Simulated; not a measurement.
**C2H7BSe: one molecule under many settings**

How do the results and run time of C2H7BSe respond when the settings are drawn wide?

The runs use an electronic-structure code, Gaussian basis; the settings change from run to run.

## (1) The geometry

The geometry comes from an earlier relaxation with PBE0-D4 in a triple-zeta def2 set; it is a stationary point, not always the lowest conformer.

11 atoms, charge 0, spin multiplicity 1.

Atoms are counted from 1 here; the program's logs count them from 0.

Bond lengths: B1–C2 1.554 Å, B1–Se3 2.193 Å, B1–H5 1.198 Å, B1–H6 1.197 Å, C2–Se3 1.985 Å, C2–H7 1.086 Å, C2–H8 1.087 Å, Se3–C4 1.941 Å, C4–H9 1.089 Å, C4–H10 1.088 Å, C4–H11 1.088 Å. Angles: C2–B1–Se3 61.2°, C2–B1–H5 119.9°, C2–B1–H6 119.0°, Se3–B1–H5 107.5°, Se3–B1–H6 107.9°, H5–B1–H6 120.3°, B1–C2–Se3 75.5°, B1–C2–H7 121.1°, B1–C2–H8 122.3°, Se3–C2–H7 108.1°, Se3–C2–H8 108.2°, H7–C2–H8 112.3°, B1–Se3–C2 43.3°, B1–Se3–C4 100.0°, C2–Se3–C4 98.0°, Se3–C4–H9 107.5°, Se3–C4–H10 109.8°, Se3–C4–H11 108.4° and more.

## (2) wPBEh/cc-pVDZ

This run has coordinates scaled by 1.12.

in.yaml reads:

```yaml
crystal:
  periodic: [false, false, false]
  atoms:
    - {symbol: B, position_ang: [-0.264804, 1.630583, 0.544044]}
    - {symbol: C, position_ang: [-0.828061, 0.159613, 1.283935]}
    - {symbol: Se, position_ang: [1.236212, -0.312722, 0.605890]}
    - {symbol: C, position_ang: [0.727493, -1.243631, -1.291796]}
    - {symbol: H, position_ang: [-0.546138, 1.882178, -0.743806]}
    - {symbol: H, position_ang: [0.265596, 2.586890, 1.320388]}
    - {symbol: H, position_ang: [-0.864146, 0.039500, 2.494089]}
    - {symbol: H, position_ang: [-1.596647, -0.597947, 0.721003]}
    - {symbol: H, position_ang: [1.741268, -1.272694, -1.969447]}
    - {symbol: H, position_ang: [0.320014, -2.376165, -1.099164]}
    - {symbol: H, position_ang: [-0.117539, -0.559559, -1.841952]}
basis:
  gaussian: {orbitals: cc-pVDZ}
hamiltonian: {xc: {name: wPBEh}}
output: {forces: true}
```

Started as:

```console
$ dft run in.yaml --threads 4 --pin off --events-out ev --progress --plain --max-ram 10444MiB
```

What it wrote, shortened:

```text
Functional definition: wPBEh
  name "wPBEh"
  cite "Heyd, Scuseria & Ernzerhof, J. Chem. Phys. 118, 8207 (2003) doi:10.1063/1.1564060"
  cite "Krukau, Vydrov, Izmaylov & Scuseria, J. Chem. Phys. 125, 224106 (2006) doi:10.1063/1.2404663"
  cite "Heyd & Scuseria, J. Chem. Phys. 120, 7274 (2004) doi:10.1063/1.1668634"
  cite "Ernzerhof & Perdew, J. Chem. Phys. 109, 3313 (1998) doi:10.1063/1.476928"
  cite "Perdew, Burke & Ernzerhof, Phys. Rev. Lett. 77, 3865 (1996) doi:10.1103/PhysRevLett.77.3865"
  parent pbe
[...]
1024 factors; integrals over basis functions are off by at most 1.5e-3 eV
94 factors; integrals over basis functions are off by at most 4.1e-7 eV
[...]
mean field -68199.16804854 eV, -2506.2731987274 hartree, gradient 5.7e-5 eV, S^2 0.000000; 0 other end points of the search recorded, 0 dependent functions left out
[...]
reference -68199.16808602 eV, -2506.2732001048 hartree; 29, 29 occupied and 75, 75 virtual orbitals, 1024 factors
Total energy: -68199.16808602 eV, -2506.2732001048 hartree
Atom 0 at    -0.264804     1.630583     0.544044 Å, force    -0.320639    -0.950239     0.409142 eV/Å
Atom 1 at    -0.828061     0.159613     1.283935 Å, force     0.387137     0.374535    -0.347106 eV/Å
Atom 2 at     1.236212    -0.312722     0.605890 Å, force    -2.445032    -0.250703    -1.466062 eV/Å
Atom 3 at     0.727493    -1.243631    -1.291796 Å, force    -0.214573    -0.231173    -0.770880 eV/Å
Atom 4 at    -0.546138     1.882178    -0.743806 Å, force     0.481001    -0.548256     2.221880 eV/Å
Atom 5 at     0.265596     2.586890     1.320388 Å, force    -0.858837    -1.760544    -1.290958 eV/Å
Atom 6 at    -0.864146     0.039500     2.494089 Å, force     0.265459     0.220342    -2.995776 eV/Å
Atom 7 at    -1.596647    -0.597947     0.721003 Å, force     2.023321     1.807104     1.326062 eV/Å
Atom 8 at     1.741268    -1.272694    -1.969447 Å, force    -2.432345     0.134787     1.791015 eV/Å
Atom 9 at     0.320014    -2.376165    -1.099164 Å, force     1.021112     2.833798    -0.338734 eV/Å
Atom 10 at    -0.117539    -0.559559    -1.841952 Å, force     2.093397    -1.629651     1.461415 eV/Å
Dipole moment:    -0.050857    -0.477865    -0.147107 e Å
```

Run time: 2.5 s. Hardware: 4 threads, shared host.

Largest force 3.031 eV/Å, dipole 2.41 D.

## (3) RPA/x2c-TZVPPall

Options: charge -1, multiplicity 2, restricted open-shell orbitals, atoms shaken by 0.08 Å.

in.yaml reads:

```yaml
crystal:
  periodic: [false, false, false]
  atoms:
    - {symbol: B, position_ang: [-0.236326, 1.531348, 0.471048]}
    - {symbol: C, position_ang: [-0.704090, 0.208681, 1.173877]}
    - {symbol: Se, position_ang: [0.886007, -0.504530, 0.495144]}
    - {symbol: C, position_ang: [0.675463, -1.191853, -1.089781]}
    - {symbol: H, position_ang: [-0.468256, 1.821535, -0.680203]}
    - {symbol: H, position_ang: [0.187224, 2.230534, 1.321290]}
    - {symbol: H, position_ang: [-0.898868, 0.072178, 2.322586]}
    - {symbol: H, position_ang: [-1.427036, -0.431247, 0.713340]}
    - {symbol: H, position_ang: [1.409104, -1.098759, -1.708091]}
    - {symbol: H, position_ang: [0.399506, -2.142008, -0.945275]}
    - {symbol: H, position_ang: [-0.127026, -0.474118, -1.591199]}
basis:
  gaussian: {orbitals: x2c-TZVPPall}
total_charge: -1
magnetization: {spin_polarized: false, initial_magnetization: 1}
hamiltonian: {xc: {name: HSE06}}
correlation: {method: rpa}
```

The command is unchanged.

What it wrote, shortened:

```text
Functional definition: HSE06
  name "HSE06"
  cite "Heyd, Scuseria & Ernzerhof, J. Chem. Phys. 118, 8207 (2003) doi:10.1063/1.1564060"
  cite "Krukau, Vydrov, Izmaylov & Scuseria, J. Chem. Phys. 125, 224106 (2006) doi:10.1063/1.2404663"
  cite "Heyd & Scuseria, J. Chem. Phys. 120, 7274 (2004) doi:10.1063/1.1668634"
  cite "Ernzerhof & Perdew, J. Chem. Phys. 109, 3313 (1998) doi:10.1063/1.476928"
  cite "Perdew, Burke & Ernzerhof, Phys. Rev. Lett. 77, 3865 (1996) doi:10.1103/PhysRevLett.77.3865"
  parent pbe
[...]
  # The whole range is PBE's own exchange, as in plane waves. The composition of these papers is wPBEh.
[...]
1416 factors; integrals over basis functions are off by at most 1.1e-3 eV
113 factors; integrals over basis functions are off by at most 3.9e-7 eV
[...]
mean field -68971.80255823 eV, -2534.6669932481 hartree, gradient 4.2e-6 eV, S^2 0.750000; 8 other end points of the search recorded, 0 dependent functions left out
[...]
12 core orbitals not correlated: weight in the atoms' cores, before any rotation towards them, 1.000 or more for the frozen orbitals, at most 0.000 for the correlated occupied ones
reference -68911.31226332 eV, -2532.4440159118 hartree; 18, 17 occupied and 209, 210 virtual orbitals, 1416 factors
Total energy: -68943.85214074 eV, -2533.6398343507 hartree
Relativity: scalar
```

Wall time 30 s (4 threads, shared host); peak memory 0.95 GiB.

## (4) rPW86-PBE/def2-SVPD

Set apart from the defaults: D4 dispersion.

in.yaml reads:

```yaml
crystal:
  periodic: [false, false, false]
  atoms:
    - {symbol: B, position_ang: [-0.236432, 1.455878, 0.485753]}
    - {symbol: C, position_ang: [-0.739340, 0.142512, 1.146371]}
    - {symbol: Se, position_ang: [1.103761, -0.279216, 0.540973]}
    - {symbol: C, position_ang: [0.649547, -1.110385, -1.153390]}
    - {symbol: H, position_ang: [-0.487624, 1.680516, -0.664112]}
    - {symbol: H, position_ang: [0.237139, 2.309723, 1.178918]}
    - {symbol: H, position_ang: [-0.771559, 0.035268, 2.226865]}
    - {symbol: H, position_ang: [-1.425578, -0.533881, 0.643753]}
    - {symbol: H, position_ang: [1.554704, -1.136334, -1.758435]}
    - {symbol: H, position_ang: [0.285727, -2.121576, -0.981396]}
    - {symbol: H, position_ang: [-0.104946, -0.499606, -1.644600]}
basis:
  gaussian: {orbitals: def2-SVPD}
hamiltonian: {xc: {name: rPW86-PBE}, dispersion: d4}
output: {forces: true}
```

Launched as before.

What it wrote, shortened:

```text
Functional definition: rPW86-PBE
  name "rPW86-PBE"
  cite "Murray, Lee & Langreth, J. Chem. Theory Comput. 5, 2754 (2009) doi:10.1021/ct900365q"
  cite "Perdew, Burke & Ernzerhof, Phys. Rev. Lett. 77, 3865 (1996) doi:10.1103/PhysRevLett.77.3865"
  parent pbe
[...]
1396 factors; their error is unknown
[...]
mean field -68233.47119591 eV, -2507.5338161417 hartree, gradient 5.6e-5 eV, S^2 0.000000; 0 other end points of the search recorded, 0 dependent functions left out
[...]
reference -68233.47133344 eV, -2507.5338211957 hartree; 29, 29 occupied and 128, 128 virtual orbitals, 1396 factors
Total energy: -68233.73258514 eV, -2507.5434220187 hartree
Atom 0 at    -0.236432     1.455878     0.485753 Å, force    -0.055523     0.155598    -0.034237 eV/Å
Atom 1 at    -0.739340     0.142512     1.146371 Å, force    -0.254553     0.154299     0.047225 eV/Å
Atom 2 at     1.103761    -0.279216     0.540973 Å, force     0.807296     0.003758     0.411727 eV/Å
Atom 3 at     0.649547    -1.110385    -1.153390 Å, force    -0.015865    -0.074582    -0.112790 eV/Å
Atom 4 at    -0.487624     1.680516    -0.664112 Å, force    -0.069029     0.076785    -0.264092 eV/Å
Atom 5 at     0.237139     2.309723     1.178918 Å, force     0.101721     0.225463     0.159332 eV/Å
Atom 6 at    -0.771559     0.035268     2.226865 Å, force    -0.053497    -0.050489     0.436813 eV/Å
Atom 7 at    -1.425578    -0.533881     0.643753 Å, force    -0.323640    -0.274515    -0.174404 eV/Å
Atom 8 at     1.554704    -1.136334    -1.758435 Å, force     0.338505    -0.015579    -0.267411 eV/Å
Atom 9 at     0.285727    -2.121576    -0.981396 Å, force    -0.164124    -0.419783     0.036650 eV/Å
Atom 10 at    -0.104946    -0.499606    -1.644600 Å, force    -0.311293     0.219043    -0.238813 eV/Å
Dipole moment:     0.032351    -0.541305    -0.151239 e Å
```

It took 3.5 s on 4 threads, shared host.

Largest force 0.906 eV/Å, dipole 2.70 D.

## (5) wB97M-V/ANO-RCC-VTZP

Set apart from the defaults: coordinates scaled by 1.25, relativity set to none.

in.yaml reads:

```yaml
crystal:
  periodic: [false, false, false]
  atoms:
    - {symbol: B, position_ang: [-0.295540, 1.819847, 0.607191]}
    - {symbol: C, position_ang: [-0.924175, 0.178140, 1.432963]}
    - {symbol: Se, position_ang: [1.379701, -0.349020, 0.676216]}
    - {symbol: C, position_ang: [0.811934, -1.387981, -1.441737]}
    - {symbol: H, position_ang: [-0.609530, 2.100645, -0.830140]}
    - {symbol: H, position_ang: [0.296424, 2.887154, 1.473647]}
    - {symbol: H, position_ang: [-0.964449, 0.044085, 2.783581]}
    - {symbol: H, position_ang: [-1.781973, -0.667351, 0.804691]}
    - {symbol: H, position_ang: [1.943380, -1.420417, -2.198044]}
    - {symbol: H, position_ang: [0.357159, -2.651970, -1.226745]}
    - {symbol: H, position_ang: [-0.131182, -0.624508, -2.055750]}
basis:
  gaussian: {orbitals: ANO-RCC-VTZP}
hamiltonian: {xc: {name: wB97M-V}, pseudopotentials: {relativity: none}}
output: {forces: true}
```

The command is unchanged.

What it wrote, shortened:

```text
Functional definition: wB97M-V
  name "wB97M-V"
  cite "Mardirossian & Head-Gordon, J. Chem. Phys. 144, 214110 (2016) doi:10.1063/1.4952647"
  cite "Becke, J. Chem. Phys. 107, 8554 (1997) doi:10.1063/1.475007"
  cite "Vydrov & Van Voorhis, J. Chem. Phys. 133, 244103 (2010) doi:10.1063/1.3521275"
  # Of w^i u^j: cxij and so on, Table III.
[...]
  gx(w, u) = 1 - cx + cx01*u + cx10*w
  gss(w, u) = css00 + css04*u^4 + css10*w + css20*w^2 + css43*w^4*u^3
  gos(w, u) = cos00 + cos10*w + (cos20 + cos21*u)*w^2 + (cos60 + cos61*u)*w^6
[...]
      + integral(e_c_pw_mod_opposite_spin*gos(b97_w_opposite, b97_u_opposite)) + vv10(b, c)
1559 factors; their error is unknown
441 factors; integrals over basis functions are off by at most 2.3e-5 eV
[...]
mean field -67693.97532430 eV, -2487.7077085435 hartree, gradient 8.7e-5 eV, S^2 0.000000; 0 other end points of the search recorded, 0 dependent functions left out
[...]
WARN: the results are in doubt because the basis set is contracted for relativity, which is off
[...]
Atom 1 at    -0.924175     0.178140     1.432963 Å, force     0.440049     0.179309    -0.286380 eV/Å
Atom 2 at     1.379701    -0.349020     0.676216 Å, force    -3.759492    -0.441076    -2.285926 eV/Å
Atom 3 at     0.811934    -1.387981    -1.441737 Å, force    -0.263621    -0.365216    -1.150622 eV/Å
Atom 4 at    -0.609530     2.100645    -0.830140 Å, force     0.793339    -0.894343     3.640096 eV/Å
Atom 5 at     0.296424     2.887154     1.473647 Å, force    -1.434196    -2.869363    -2.117545 eV/Å
Atom 6 at    -0.964449     0.044085     2.783581 Å, force     0.373420     0.336220    -4.661188 eV/Å
Atom 7 at    -1.781973    -0.667351     0.804691 Å, force     3.146493     2.796126     2.077512 eV/Å
Atom 8 at     1.943380    -1.420417    -2.198044 Å, force    -3.817845     0.188174     2.740139 eV/Å
Atom 9 at     0.357159    -2.651970    -1.226745 Å, force     1.583576     4.409175    -0.565890 eV/Å
Atom 10 at    -0.131182    -0.624508    -2.055750 Å, force     3.250327    -2.553655     2.253113 eV/Å
Dipole moment:    -0.194023    -0.316045    -0.138136 e Å
In doubt: the basis set is contracted for relativity, which is off
```

Run time: 20 s. Hardware: 4 threads, shared host; peak memory 1.1 GiB.

Largest force 4.719 eV/Å, dipole 1.90 D. The log holds a warning on this run.

(Part 1 of 2 ends here.)
